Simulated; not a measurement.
# NaGeH (singlet): correlated methods under varied settings at angle Na2–Ge1–H3 = 85.8°

Aim: run NaGeH (singlet) at one geometry under a spread of methods and options, and see what each costs and gives.

Program: an electronic-structure code, Gaussian basis. Level of theory: the settings change from run to run. These are calculated values, not measurements.

28 further runs of the same task are left out: 16 for a known fault of the program, 10 that didn't finish, 2 set aside as unsound or not needed. Runs told in other sessions of the task aren't counted.

**1. The geometry**

The geometry derives from a PBE0/def2-TZVP stationary point (not a proven minimum). One angle is set to the value named; bond lengths are kept. No spin-orbit coupling is included. The filled d shell of Ge may be among the frozen orbitals whatever the setting's name suggests.

3 atoms, charge 0, spin multiplicity 1.

Atoms are counted from 1 here; the program's logs count them from 0.

Bond lengths: Ge1–H3 1.609 Å.

As a file:

```xyz
3
GeHNa
Ge    0.0000   -0.0269    0.6889
Na    0.0000    0.0157   -2.2028
H     0.0000    1.5794    0.5948
```

**2. CISDTQ/STO-3G**

File in.yaml:

```yaml
crystal:
  periodic: [false, false, false]
  atoms:
    - {symbol: Ge, position_ang: [0.000000, -0.026870, 0.688911]}
    - {symbol: Na, position_ang: [0.000000, 0.015654, -2.202807]}
    - {symbol: H, position_ang: [0.000000, 1.579397, 0.594781]}
basis:
  gaussian: {orbitals: STO-3G}
correlation: {active_space: {ras: {orbitals: [3, 0, 6], electrons: 6, max_holes: 4, max_particles: 4}, fixed_orbitals: true}}
scf: {lower_state_search: off}
output: {forces: true}
```

Launch:

```sh
$ dft run in.yaml --threads 1 --pin off --events-out ev --progress --plain --max-ram 2393MiB
```

The program printed:

```text
Functional definition: HF
  name "HF"
  cite "Fock, Z. Phys. 61, 126 (1930) doi:10.1007/BF01340294"
  parent pbe
  exchange = exact_x
  correlation = 0
these checks for a lower state are left out or cut short: starts, cluster_reference, orbital_swaps, neighbouring_geometries, increment
270 factors; integrals over basis functions are off by at most 1.6e-4 eV
mean field evaluation 1: about -60191.8428 eV, gradient 1.0e1 eV
mean field evaluation 2: about -60191.8471 eV, gradient 1.0e1 eV
mean field evaluation 4: about -60192.2025 eV, gradient 7.1e-1 eV
mean field evaluation 8: about -60192.2066 eV, gradient 4.4e-4 eV
mean field -60192.20655212 eV, -2212.0227910476 hartree, gradient 1.6e-6 eV, S^2 0.000000; 0 other end points of the search recorded, 0 dependent functions left out
reference -60192.20655212 eV, -2212.0227910476 hartree; 22, 22 occupied and 6, 6 virtual orbitals, 270 factors
state -60192.89381717 eV, -2212.0480475723 hartree
the calculation of the forces begins
Total energy: -60192.89381717 eV, -2212.0480475723 hartree
Atom 0 at     0.000000    -0.026870     0.688911 Å, force    -0.000000     1.801581    -3.046554 eV/Å
Atom 1 at     0.000000     0.015654    -2.202807 Å, force     0.000000    -0.138799     2.772640 eV/Å
Atom 2 at     0.000000     1.579397     0.594781 Å, force     0.000000    -1.662782     0.273914 eV/Å
Dipole moment:     0.000000    -0.043836    -1.945273 e Å
Checks for a lower state left out: starts, cluster_reference, orbital_swaps, neighbouring_geometries, increment
```

It took 0.54 s on 1 thread of Arm Neoverse V1, shared host.

From the report: 2,408 determinants.

**3. MP2 on RHF/def2-TZVP**

File in.yaml:

```yaml
crystal:
  periodic: [false, false, false]
  atoms:
    - {symbol: Ge, position_ang: [0.000000, -0.026870, 0.688911]}
    - {symbol: Na, position_ang: [0.000000, 0.015654, -2.202807]}
    - {symbol: H, position_ang: [0.000000, 1.579397, 0.594781]}
basis:
  gaussian: {orbitals: def2-TZVP}
magnetization: {spin_polarized: false}
correlation: {method: mp2, electrons: outside_noble_gas}
```

Launched as before.

The program printed, shortened:

```text
Functional definition: HF
  name "HF"
  cite "Fock, Z. Phys. 61, 126 (1930) doi:10.1007/BF01340294"
  parent pbe
[...]
658 factors; integrals over basis functions are off by at most 1.2e-3 eV
[...]
mean field -60892.25390956 eV, -2237.7490569242 hartree, gradient 6.3e-6 eV, S^2 0.000000; 4 other end points of the search recorded, 0 dependent functions left out; unrestricted orbitals would lower it
19 core orbitals not correlated: weight in the atoms' cores, before any rotation towards them, 1.000 or more for the frozen orbitals, at most 0.000 for the correlated occupied ones
reference -60892.25390956 eV, -2237.7490569242 hartree; 3, 3 occupied and 64, 64 virtual orbitals, 658 factors
second order -2.74986544 eV of doubles, -0.00000000 eV of singles
Total energy: -60895.00377500 eV, -2237.8501126153 hartree
```

It took 2.8 s on 1 thread of Arm Neoverse V1, shared host.

**4. HF/cc-pVDZ**

in.yaml, as its differences from that of step 3:

```diff
@@ -7,4 +7,6 @@
 basis:
-  gaussian: {orbitals: def2-TZVP}
+  gaussian: {orbitals: cc-pVDZ}
 magnetization: {spin_polarized: false}
-correlation: {method: mp2, electrons: outside_noble_gas}
+hamiltonian: {xc: hf}
+scf: {lower_state_search: full}
+output: {orbitals: {seedname: orbitals}}
```

Same command.

The program printed:

```text
Functional definition: HF
  name "HF"
  cite "Fock, Z. Phys. 61, 126 (1930) doi:10.1007/BF01340294"
  parent pbe
  exchange = exact_x
  correlation = 0
540 factors; integrals over basis functions are off by at most 1.1e-3 eV
mean field evaluation 1: about -60891.2281 eV, gradient 5.0e0 eV
mean field evaluation 2: about -60891.2346 eV, gradient 5.0e0 eV
mean field evaluation 4: about -60891.4080 eV, gradient 3.4e-1 eV
mean field evaluation 8: about -60891.4096 eV, gradient 5.1e-4 eV
mean field evaluation 16: about -60888.6140 eV, gradient 8.1e0 eV
mean field -60891.40962896 eV, -2237.7180301845 hartree, gradient 2.4e-5 eV, S^2 0.000000; 0 other end points of the search recorded, 0 dependent functions left out
reference -60891.40962896 eV, -2237.7180301845 hartree; 22, 22 occupied and 28, 28 virtual orbitals, 540 factors
Total energy: -60891.40962896 eV, -2237.7180301845 hartree
```

Wall time 0.69 s (1 thread of Arm Neoverse V1, shared host).

**5. MP2 on RHF/cc-pVDZ**

in.yaml, as its differences from that of step 4:

```diff
@@ -9,4 +9,3 @@
 magnetization: {spin_polarized: false}
-hamiltonian: {xc: hf}
-scf: {lower_state_search: full}
-output: {orbitals: {seedname: orbitals}}
+correlation: {method: mp2, electrons: all}
+accuracy: high
```

The command is unchanged.

The program printed:

```text
Functional definition: HF
  name "HF"
  cite "Fock, Z. Phys. 61, 126 (1930) doi:10.1007/BF01340294"
  parent pbe
  exchange = exact_x
  correlation = 0
1013 factors; integrals over basis functions are off by at most 4.4e-9 eV
mean field evaluation 1: about -60891.2253 eV, gradient 5.0e0 eV
mean field evaluation 2: about -60891.2342 eV, gradient 5.0e0 eV
mean field evaluation 4: about -60891.4081 eV, gradient 3.4e-1 eV
mean field evaluation 8: about -60891.4097 eV, gradient 5.3e-4 eV
mean field evaluation 16: about -60889.8751 eV, gradient 3.3e-1 eV
mean field evaluation 32: about -60889.8775 eV, gradient 2.4e-6 eV
mean field -60891.40969837 eV, -2237.7180327353 hartree, gradient 4.5e-8 eV, S^2 0.000000; 4 other end points of the search recorded, 0 dependent functions left out; unrestricted orbitals would lower it
reference -60891.40969837 eV, -2237.7180327353 hartree; 22, 22 occupied and 28, 28 virtual orbitals, 1013 factors
second order -3.09616325 eV of doubles, -0.00000000 eV of singles
Total energy: -60894.50586162 eV, -2237.8318146360 hartree
```

Wall time 2.2 s (1 thread of Arm Neoverse V1, shared host).

**6. MRCISD+Q(4,2)/cc-pVDZ**

in.yaml, as its differences from that of step 5:

```diff
@@ -8,4 +8,3 @@
   gaussian: {orbitals: cc-pVDZ}
-magnetization: {spin_polarized: false}
-correlation: {method: mp2, electrons: all}
+correlation: {method: fic_mrcisd_q, electrons: outside_noble_gas, active_space: {window: {electrons: 4, orbitals: 2}}}
 accuracy: high
```

The command is unchanged.

The program printed, shortened:

```text
Functional definition: HF
  name "HF"
  cite "Fock, Z. Phys. 61, 126 (1930) doi:10.1007/BF01340294"
  parent pbe
[...]
1013 factors; integrals over basis functions are off by at most 4.4e-9 eV
[...]
mean field -60891.40969837 eV, -2237.7180327353 hartree, gradient 4.5e-8 eV, S^2 0.000000; 4 other end points of the search recorded, 0 dependent functions left out; unrestricted orbitals would lower it
reference -60891.40969837 eV, -2237.7180327353 hartree; 22, 22 occupied and 28, 28 virtual orbitals, 1013 factors
state -60891.40969837 eV, -2237.7180327353 hartree
contracted CI cycle   1: correlation 0.00000000 eV, 0.0000000000 hartree, residual 1.06e1 eV
contracted CI cycle   2: correlation -2.69895589 eV, -0.0991847996 hartree, residual 1.87e0 eV
contracted CI cycle   3: correlation -2.82288850 eV, -0.1037392390 hartree, residual 6.49e-1 eV
contracted CI cycle   4: correlation -2.83939331 eV, -0.1043457796 hartree, residual 2.83e-1 eV
[...]
contracted CI cycle  15: correlation -2.84478715 eV, -0.1045439993 hartree, residual 4.32e-5 eV
contracted CI cycle  16: correlation -2.84478715 eV, -0.1045439993 hartree, residual 1.64e-5 eV
contracted CI cycle  17: correlation -2.84478715 eV, -0.1045439993 hartree, residual 5.92e-6 eV
contracted CI cycle  18: correlation -2.84478715 eV, -0.1045439993 hartree, residual 2.14e-6 eV
contracted CI cycle  19: correlation -2.84478715 eV, -0.1045439993 hartree, residual 8.51e-7 eV
contracted CI cycle  20: correlation -2.84478715 eV, -0.1045439993 hartree, residual 4.14e-7 eV
contracted CI cycle  21: correlation -2.84478715 eV, -0.1045439993 hartree, residual 2.47e-7 eV
contracted CI cycle  22: correlation -2.84478715 eV, -0.1045439993 hartree, residual 1.33e-7 eV
state -60891.40969837 eV, -2237.7180327353 hartree; corrected -60894.55868881 eV, -2237.8337559996 hartree
WARN: 2 active orbitals are nearly empty or full. The corrections depend on them more than the energy does, and are more stable in an active space without them
Total energy: -60894.55868881 eV, -2237.8337559996 hartree
```

It took 6 s on 1 thread of Arm Neoverse V1, shared host.

From the report: 1 determinant; active occupations 2.00, 2.00. The report marks this result as in doubt.

**7. MP2 on RHF/aug-cc-pVDZ**

File in.yaml:

```yaml
crystal:
  periodic: [false, false, false]
  atoms:
    - {symbol: Ge, position_ang: [0.000000, -0.026870, 0.688911]}
    - {symbol: Na, position_ang: [0.000000, 0.015654, -2.202807]}
    - {symbol: H, position_ang: [0.000000, 1.579397, 0.594781]}
basis:
  gaussian: {orbitals: aug-cc-pVDZ, point_charges: [{charge: -1.00, position_ang: [4.959, 0.194, -0.132]}]}
magnetization: {spin_polarized: false}
correlation: {method: mp2, electrons: valence}
```

Same command.

The program printed:

```text
Functional definition: HF
  name "HF"
  cite "Fock, Z. Phys. 61, 126 (1930) doi:10.1007/BF01340294"
  parent pbe
  exchange = exact_x
  correlation = 0
746 factors; integrals over basis functions are off by at most 8.5e-4 eV
mean field evaluation 1: about -60891.3512 eV, gradient 5.8e0 eV
mean field evaluation 2: about -60891.3607 eV, gradient 5.8e0 eV
mean field evaluation 4: about -60891.5925 eV, gradient 5.0e-1 eV
mean field evaluation 8: about -60891.5961 eV, gradient 1.3e-1 eV
mean field evaluation 16: about -60891.5736 eV, gradient 1.7e0 eV
mean field -60891.59648001 eV, -2237.7248968340 hartree, gradient 2.4e-6 eV, S^2 0.000000; 1 other end points of the search recorded, 0 dependent functions left out; unrestricted orbitals would lower it
10 core orbitals not correlated: weight in the atoms' cores, before any rotation towards them, 1.000 or more for the frozen orbitals, at most 0.000 for the correlated occupied ones
reference -60891.59648001 eV, -2237.7248968340 hartree; 12, 12 occupied and 50, 50 virtual orbitals, 746 factors
second order -3.04723489 eV of doubles, -0.00000000 eV of singles
Total energy: -60894.64371490 eV, -2237.8368806506 hartree
```

Run time: 1.5 s. Hardware: 1 thread of Arm Neoverse V1, shared host.

**8. MP2 on RHF/cc-pVDZ**

in.yaml, as its differences from that of step 7:

```diff
@@ -7,4 +7,5 @@
 basis:
-  gaussian: {orbitals: aug-cc-pVDZ, point_charges: [{charge: -1.00, position_ang: [4.959, 0.194, -0.132]}]}
+  gaussian: {orbitals: cc-pVDZ}
 magnetization: {spin_polarized: false}
 correlation: {method: mp2, electrons: valence}
+output: {forces: true}
```

The command is unchanged.

The program printed, shortened:

```text
Functional definition: HF
  name "HF"
  cite "Fock, Z. Phys. 61, 126 (1930) doi:10.1007/BF01340294"
  parent pbe
[...]
540 factors; integrals over basis functions are off by at most 1.1e-3 eV
[...]
mean field -60891.40962896 eV, -2237.7180301845 hartree, gradient 2.9e-6 eV, S^2 0.000000; 4 other end points of the search recorded, 0 dependent functions left out; unrestricted orbitals would lower it
10 core orbitals not correlated: weight in the atoms' cores, before any rotation towards them, 1.000 or more for the frozen orbitals, at most 0.000 for the correlated occupied ones
reference -60891.40962896 eV, -2237.7180301845 hartree; 12, 12 occupied and 28, 28 virtual orbitals, 540 factors
second order -2.84514665 eV of doubles, -0.00000000 eV of singles
[...]
Total energy: -60894.25477561 eV, -2237.8225873954 hartree
Atom 0 at     0.000000    -0.026870     0.688911 Å, force    -0.000000     0.098695     0.135129 eV/Å
Atom 1 at     0.000000     0.015654    -2.202807 Å, force     0.000000     0.005331    -0.135208 eV/Å
Atom 2 at     0.000000     1.579397     0.594781 Å, force     0.000000    -0.104026     0.000080 eV/Å
Dipole moment:     0.000000    -0.025563    -1.132608 e Å
```

Run time: 1.8 s. Hardware: 1 thread of Arm Neoverse V1, shared host.

**9. CISD/cc-pVDZ**

in.yaml, as its differences from that of step 8:

```diff
@@ -8,4 +8,3 @@
   gaussian: {orbitals: cc-pVDZ}
-magnetization: {spin_polarized: false}
-correlation: {method: mp2, electrons: valence}
-output: {forces: true}
+correlation: {active_space: {ras: {orbitals: [3, 0, 28], electrons: 6, max_holes: 2, max_particles: 2}, fixed_orbitals: true}}
+scf: {lower_state_search: off}
```

Launched as before.

The program printed:

```text
Functional definition: HF
  name "HF"
  cite "Fock, Z. Phys. 61, 126 (1930) doi:10.1007/BF01340294"
  parent pbe
  exchange = exact_x
  correlation = 0
these checks for a lower state are left out or cut short: stability, starts, cluster_reference, orbital_swaps, neighbouring_geometries, increment
540 factors; integrals over basis functions are off by at most 1.1e-3 eV
mean field evaluation 1: about -60891.2281 eV, gradient 5.0e0 eV
mean field evaluation 2: about -60891.2346 eV, gradient 5.0e0 eV
mean field evaluation 4: about -60891.4080 eV, gradient 3.4e-1 eV
mean field evaluation 8: about -60891.4096 eV, gradient 5.1e-4 eV
mean field -60891.40962896 eV, -2237.7180301845 hartree, gradient 2.9e-6 eV, S^2 0.000000; 0 other end points of the search recorded, 0 dependent functions left out
reference -60891.40962896 eV, -2237.7180301845 hartree; 22, 22 occupied and 28, 28 virtual orbitals, 540 factors
state -60894.25319076 eV, -2237.8225291532 hartree
Total energy: -60894.25319076 eV, -2237.8225291532 hartree
Checks for a lower state left out: stability, starts, cluster_reference, orbital_swaps, neighbouring_geometries, increment
```

Run time: 0.87 s. Hardware: 1 thread of Arm Neoverse V1, shared host.

From the report: 5,335 determinants.

**10. HF/def2-SVPD**

File in.yaml:

```yaml
crystal:
  periodic: [false, false, false]
  atoms:
    - {symbol: Ge, position_ang: [0.000000, -0.026870, 0.688911]}
    - {symbol: Na, position_ang: [0.000000, 0.015654, -2.202807]}
    - {symbol: H, position_ang: [0.000000, 1.579397, 0.594781]}
basis:
  gaussian: {orbitals: def2-SVPD}
magnetization: {spin_polarized: false}
hamiltonian: {xc: hf}
output: {orbitals: {seedname: orbitals}}
```

Same command.

The program printed:

```text
Functional definition: HF
  name "HF"
  cite "Fock, Z. Phys. 61, 126 (1930) doi:10.1007/BF01340294"
  parent pbe
  exchange = exact_x
  correlation = 0
607 factors; integrals over basis functions are off by at most 1.3e-3 eV
mean field evaluation 1: about -60883.2999 eV, gradient 5.2e0 eV
mean field evaluation 2: about -60883.3178 eV, gradient 5.3e0 eV
mean field evaluation 4: about -60883.5081 eV, gradient 4.1e-1 eV
mean field evaluation 8: about -60883.5093 eV, gradient 6.7e-2 eV
mean field evaluation 16: about -60881.4460 eV, gradient 1.2e1 eV
mean field evaluation 32: about -60883.4631 eV, gradient 1.6e0 eV
mean field -60883.50937911 eV, -2237.4277013573 hartree, gradient 2.0e-5 eV, S^2 0.000000; 0 other end points of the search recorded, 0 dependent functions left out
reference -60883.50937911 eV, -2237.4277013573 hartree; 22, 22 occupied and 42, 42 virtual orbitals, 607 factors
Total energy: -60883.50937911 eV, -2237.4277013573 hartree
```

It took 0.75 s on 1 thread of Arm Neoverse V1, shared host.

**11. The runs in one table**

Where basis and cores are those of an earlier RCCSDTQ/cc-pVDZ run (-60894.5414 eV), and the records show the same count of frozen orbitals and kind of state, the miss against it is given; a blank cell means that this couldn't be shown. † marks a result that the program doubts.

```
                                         level         correlated  functions  energy (eV)  from RCCSDTQ (meV)    time
                                 CISDTQ/STO-3G  outside noble gas         28  -60192.8938                      0.54 s
                          MP2 on RHF/def2-TZVP  outside noble gas         86  -60895.0038                       2.8 s
                                    HF/cc-pVDZ                            50  -60891.4096              3131.7  0.69 s
                            MP2 on RHF/cc-pVDZ                all         50  -60894.5059                       2.2 s
                       MRCISD+Q(4,2)/cc-pVDZ †  outside noble gas         50  -60894.5587               -17.3     6 s
MP2 on RHF/aug-cc-pVDZ (beside a point charge)            valence         72  -60894.6437                       1.5 s
                            MP2 on RHF/cc-pVDZ            valence         50  -60894.2548                       1.8 s
                                  CISD/cc-pVDZ  outside noble gas         50  -60894.2532               288.2  0.87 s
                                  HF/def2-SVPD                            64  -60883.5094                      0.75 s
```

**12. Summary of results**

```
quantity                         value
    runs                             9
quickest         CISDTQ/STO-3G, 0.54 s
 slowest  MRCISD+Q(4,2)/cc-pVDZ †, 6 s
```

In words: Total energies in different bases, with other cores or another treatment of relativity can't be set against each other. «valence» and «outside noble gas» are the program's key words; the logs give how many orbitals each freezes, and for Ga to Kr the 3d shell needn't follow the word's plain sense. MRCISD+Q(4,2)/cc-pVDZ † took 11 times as long as CISDTQ/STO-3G; the jobs differ in more than the method. Among the correlated runs with a miss given, it spans -17 to +288 meV. Hartree-Fock, CASSCF and CASCI lack dynamic correlation by design.
